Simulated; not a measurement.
# Tc: response to strain

Aim: deform Tc (zz strain of -1 %) and compute stress, forces and field gradients with LAPW, PAW and all-electron datasets made for the crystal.

Computed with an electronic-structure code (DFT PBEsol, scalar-relativistic, unless a step's input says otherwise).

**1. The structure to begin with**

The structure is cubic, space group Fm-3m (No. 225). The conventional cell has a = 3.900 Å, b = 3.900 Å, c = 3.900 Å, α = 90.00°, β = 90.00°, γ = 90.00°. Around Tc (site symmetry m-3m) lie 12 Tc at 2.76 Å.

Coordinates:

```cif
data_structure
_symmetry_space_group_name_H-M 'Fm-3m'
_symmetry_Int_Tables_number 225
_cell_length_a 3.9000
_cell_length_b 3.9000
_cell_length_c 3.9000
_cell_angle_alpha 90.000
_cell_angle_beta 90.000
_cell_angle_gamma 90.000
_cell_volume 59.32
loop_
_atom_site_label
_atom_site_type_symbol
_atom_site_symmetry_multiplicity
_atom_site_Wyckoff_symbol
_atom_site_fract_x
_atom_site_fract_y
_atom_site_fract_z
_atom_site_occupancy
Tc1 Tc 4 a 0.00000 0.00000 0.00000 1
```

The file gives the conventional cell by its symmetry; the runs use the cell typed in the input.

**2. The deformed structure**

Space group Fm-3m before, I4/mmm after.

**3. Full-potential LAPW**

input.yaml reads:

```yaml
crystal:
  lattice:
    - [0.0, 1.95, 1.9305]
    - [1.95, 0.0, 1.9305]
    - [1.95, 1.95, 0.0]
  atoms:
    - { symbol: Tc, position: [0.0, 0.0, 0.0] }
kpoints:
  mp_grid: { grid: [18, 18, 18] }
  band_path:
    path:
      - [0.0, 0.0, 0.0]
      - [0.0, 0.5, 0.5]
      - [0.25, 0.75, 0.5]
      - [0.0, 0.5, 0.0]
      - [0.0, 0.0, 0.0]
      - [0.5, 0.5, 0.0]
      - [0.3775380063, 0.6224619937, 0.0]
      - [-0.3775380063, 0.3775380063, 0.0]
      - [0.0, 0.0, 0.0]
    npoints: 5
scf:
  occupations: { method: fermi_dirac, width: 0.03 }
hamiltonian:
  xc: pbesol
  pseudopotentials: { kind: all_electron, lapw: { basis_error: 0.00025 } }
output:
  forces: true
  stress: true
  eigenvalues: true
```

Command:

```sh
$ dft run input.yaml --threads 1 --pin off --max-ram 3072MiB --backend cpu --events-out ev --progress --plain --runs-dir out
```

The log of the run (excerpt; [...] marks lines left out):

```text
LAPW: plane waves up to 8.751 Å⁻¹, error target 2.5e-4 eV per atom; small_component_spin mean_spin; Tc in spheres of 1.372 Å, 31 of its electrons in bands, Dirac shells []
[...]
Pseudopotentials: kind: all_electron
Pseudopotential: Tc, LAPW, valence charge 31, Koelling and Harmon's equation, gaussian nucleus
Functional definition: PBEsol
[...]
Crystal: 1 atoms, lattice volume = 14.681 Å³
Basis set: ecut = 291.7874745662362 eV, 169 PW (Γ), exchange–correlation at level 2
Bands: 20, of which v1, the nominal top of the filled ones, is band 16 counted from 1 (15 counted from 0)
Symmetry: 16 space group operations
Space group: I4/mmm (ITA 139), of the structure as read, at distance tolerance 2.4e-5 Å
k-points: 480 of 5832
[...]
SCF iter   1: F=—  HF=-116566.128484 eV  |F-HF|=—  |Δ(HF+E_count)|=         —  Δρ=2.43e-2  dr2=4.01e-2  ethr=1.28e-4  ⟨swp⟩=3.0  Hψ=61587  notcnv=0
[...]
the basis was enlarged: its passes take 683.1 KiB over the memory plan, 1 of 1 planned eigensolver slots
[...]
SCF iter   6: F=-116565.948468 eV  HF=-116565.948468 eV  |F-HF|=2.91e-10  |Δ(HF+E_count)|=   1.68e-7  Δρ=9.78e-6  dr2=8.05e-9  ethr=6.64e-9  ⟨swp⟩=2.0  Hψ=27196  notcnv=0
[...]
NSCF: frozen V_eff on 41 k-points
SCF converged after 6 iterations
Free energy (F): -116565.948468 eV
[...]
E sigma→0 (E₀):  -116565.946961 eV
Entropy (-TS):   -0.003014 eV (-3.014 meV/atom)
Fermi energy:    23.997018 eV
[...]
--- Forces (eV/Å), atoms counted from 1 ---
  atom   1  Tc     0.00000000    -0.00000000    -0.00000000
[...]
--- Stress (GPa, compression-positive) ---
      -13.166720       0.000000      -0.000000
        0.000000     -13.166720      -0.000000
       -0.000000      -0.000000     -11.257533
  P = ⅓ Tr σ = -12.5303 GPa (-125.303 kbar)
--- Band table (eV; the first three rows and the last of 480) ---
  k-point 0: bands = ["-384.8265", "-384.8250", "-384.8250", "-219.1650", "-219.1630", "-219.1485", "-219.1485", "-219.1482", "-42.8883", "-14.2746", "-14.2746", "-14.2707", "16.5716", "22.2262", "22.2262", "22.3497", "24.7324", "24.8888", "37.8683", "43.0929"]
[...]
```

Run time: 25 s. Hardware: 1 thread of Intel Xeon 6975P-C (Granite Rapids), shared host; peak memory 0.74 GiB.

This run gives: pressure -12.53 GPa; no gap.

**4. Frozen-core PAW**

input.yaml reads:

```yaml
crystal:
  lattice:
    - [0.0, 1.95, 1.9305]
    - [1.95, 0.0, 1.9305]
    - [1.95, 1.95, 0.0]
  atoms:
    - { symbol: Tc, position: [0.0, 0.0, 0.0] }
kpoints:
  mp_grid: { grid: [18, 18, 18] }
scf:
  occupations: { method: fermi_dirac, width: 0.03 }
hamiltonian:
  xc: pbesol
  pseudopotentials: { kind: paw }
output:
  forces: true
  stress: true
  eigenvalues: true
  efg: { contact_densities: true }
```

Command:

```sh
$ dft run input.yaml --threads 1 --pin off --max-ram 3072MiB --backend cpu --events-out ev --progress --plain --runs-dir out
```

The log of the run (excerpt; [...] marks lines left out):

```text
Tc: output.efg is read without spin–orbit coupling, which moves field gradients at and beside such atoms by some per cent and up to a factor of two; PAW files take it under magnetization.noncollinear and magnetization.spin_orbit
[...]
Pseudopotentials: kind: paw
Pseudopotential: Tc, paw, valence charge 15, recommended cutoff 500 eV (normal)
[... 1 set-up line as earlier in the session ...]
[...]
Crystal: 1 atoms, lattice volume = 14.681 Å³
Basis set: ecut = 500 eV, 339 PW (Γ), exchange–correlation on 48×48×48 points (8 copies of the dense FFT grid, shifted against one another)
Bands: 12, of which v1, the nominal top of the filled ones, is band 8 counted from 1 (7 counted from 0)
[... 2 set-up lines as earlier in the session ...]
k-points: 480 of 5832
[...]
SCF converged after 6 iterations
Free energy (F): -5337.588433 eV
[...]
E sigma→0 (E₀):  -5337.586925 eV
Entropy (-TS):   -0.003016 eV (-3.016 meV/atom)
Fermi energy:    21.713215 eV
[...]
--- Forces (eV/Å), atoms counted from 1 ---
  atom   1  Tc     0.00000000     0.00000000     0.00000000
[...]
--- Stress (GPa, compression-positive) ---
      -13.153035       0.000000      -0.000000
        0.000000     -13.153035      -0.000000
       -0.000000      -0.000000     -11.246057
  P = ⅓ Tr σ = -12.5174 GPa (-125.174 kbar)
--- PAW observables at the nuclei: V_zz in 10²¹ V/m², potentials from the cell's mean, atoms counted from 1 ---
  atom   1  Tc V_zz =    +0.236685   η = 0.0000   by run symmetry: allowed
            electrostatic potential = -6584.917743 V   contact ρ = 681487.403833 e/Å³
--- Band table (eV; the first three rows and the last of 480) ---
  k-point 0: bands = ["-45.1719", "-16.5565", "-16.5565", "-16.5527", "14.2883", "19.9425", "19.9425", "20.0660", "22.4484", "22.6048", "35.5856", "40.8105"]
[...]
```

It took 3.2 s on 1 thread of Intel Xeon 6975P-C (Granite Rapids), shared host; peak memory 0.4 GiB.

In short: pressure -12.52 GPa; no gap; Vzz Tc 0.24 (η = 0.00) (10²¹ V/m²).

**5. Datasets made for this crystal**

Edit input.yaml of step 4 so:

```diff
@@ -13,3 +13,3 @@
   xc: pbesol
-  pseudopotentials: { kind: paw }
+  pseudopotentials: { kind: all_electron, datasets: crystal }
 output:
```

Command:

```sh
$ dft run input.yaml --threads 1 --pin off --max-ram 3072MiB --backend cpu --events-out ev --progress --plain --runs-dir out
```

The log of the run (excerpt; [...] marks lines left out):

```text
[...]
Tc: output.efg is read without spin–orbit coupling, which moves field gradients at and beside such atoms by some per cent and up to a factor of two; PAW files take it under magnetization.noncollinear and magnetization.spin_orbit
[...]
[... 1 set-up line as earlier in the session ...]
Pseudopotential: Tc, paw, valence charge 15, recommended cutoff 300 eV (normal), Koelling and Harmon's equation, gaussian nucleus
[... 1 set-up line as earlier in the session ...]
[...]
Crystal: 1 atoms, lattice volume = 14.681 Å³
Basis set: ecut = 300 eV, 169 PW (Γ), exchange–correlation on 32×32×32 points (8 copies of the dense FFT grid, shifted against one another)
Bands: 8, of which v1, the nominal top of the filled ones, is band 4 counted from 1 (3 counted from 0)
[... 2 set-up lines as earlier in the session ...]
k-points: 480 of 5832
[...]
Fermi energy:    23.997062 eV
[...]
  The terms above E_closure are by the made datasets' own strengths, without shells solved beside the bands.
--- Forces (eV/Å), atoms counted from 1 ---
  atom   1  Tc    -0.00000000     0.00000000     0.00000000
[...]
--- Stress (GPa, compression-positive) ---
      -13.165680       0.000000      -0.000000
        0.000000     -13.165680      -0.000000
       -0.000000      -0.000000     -11.256445
  P = ⅓ Tr σ = -12.5293 GPa (-125.293 kbar)
  It holds what live shells' own plane waves past their cutoff add
--- PAW observables at the nuclei: V_zz in 10²¹ V/m², potentials from the cell's mean, atoms counted from 1 ---
  atom   1  Tc V_zz =    +0.220239   η = 0.0000   by run symmetry: allowed
            electrostatic potential = -6580.378820 V   contact ρ = 654284.159130 e/Å³
--- Band table (eV; the first three rows and the last of 480) ---
  k-point 0: bands = ["16.5716", "22.2263", "22.2263", "22.3497", "24.7325", "24.8889"]
[...]
```

It took 10 s on 1 thread of Intel Xeon 6975P-C (Granite Rapids), shared host; peak memory 0.6 GiB.

This run gives: pressure -12.53 GPa; no gap; Vzz Tc 0.22 (η = 0.00) (10²¹ V/m²).

**6. Stress and forces compared**

Stress (GPa, compression positive):

| method | xx | yy | zz | yz | xz | xy |
| --- | --- | --- | --- | --- | --- | --- |
| LAPW | -13.17 | -13.17 | -11.26 | 0.00 | 0.00 | 0.00 |
| PAW | -13.15 | -13.15 | -11.25 | 0.00 | 0.00 | 0.00 |
| crystal datasets | -13.17 | -13.17 | -11.26 | 0.00 | 0.00 | 0.00 |

| method | pressure (GPa) | Vzz Tc (10²¹ V/m²) | SCF cycles, all passes |
| --- | --- | --- | --- |
| LAPW | -12.53 | – | 6 |
| PAW | -12.52 | 0.24 | 6 |
| crystal datasets | -12.53 | 0.22 | 7 |

**7. Results**

```
                                 quantity                                                 value
                                 pressure  LAPW -12.53, PAW -12.52, crystal datasets -12.53 GPa
largest shear or deviatoric stress (LAPW)                                              1.27 GPa
```

In words: The largest part of the stress beyond the pressure is 1.27 GPa in size, in the zz component. No run of the undeformed cell stands beside it, so the pressure holds what the given cell had before the change. PAW: stress within 0.01 GPa of LAPW. Crystal datasets: stress within 0.01 GPa of LAPW.
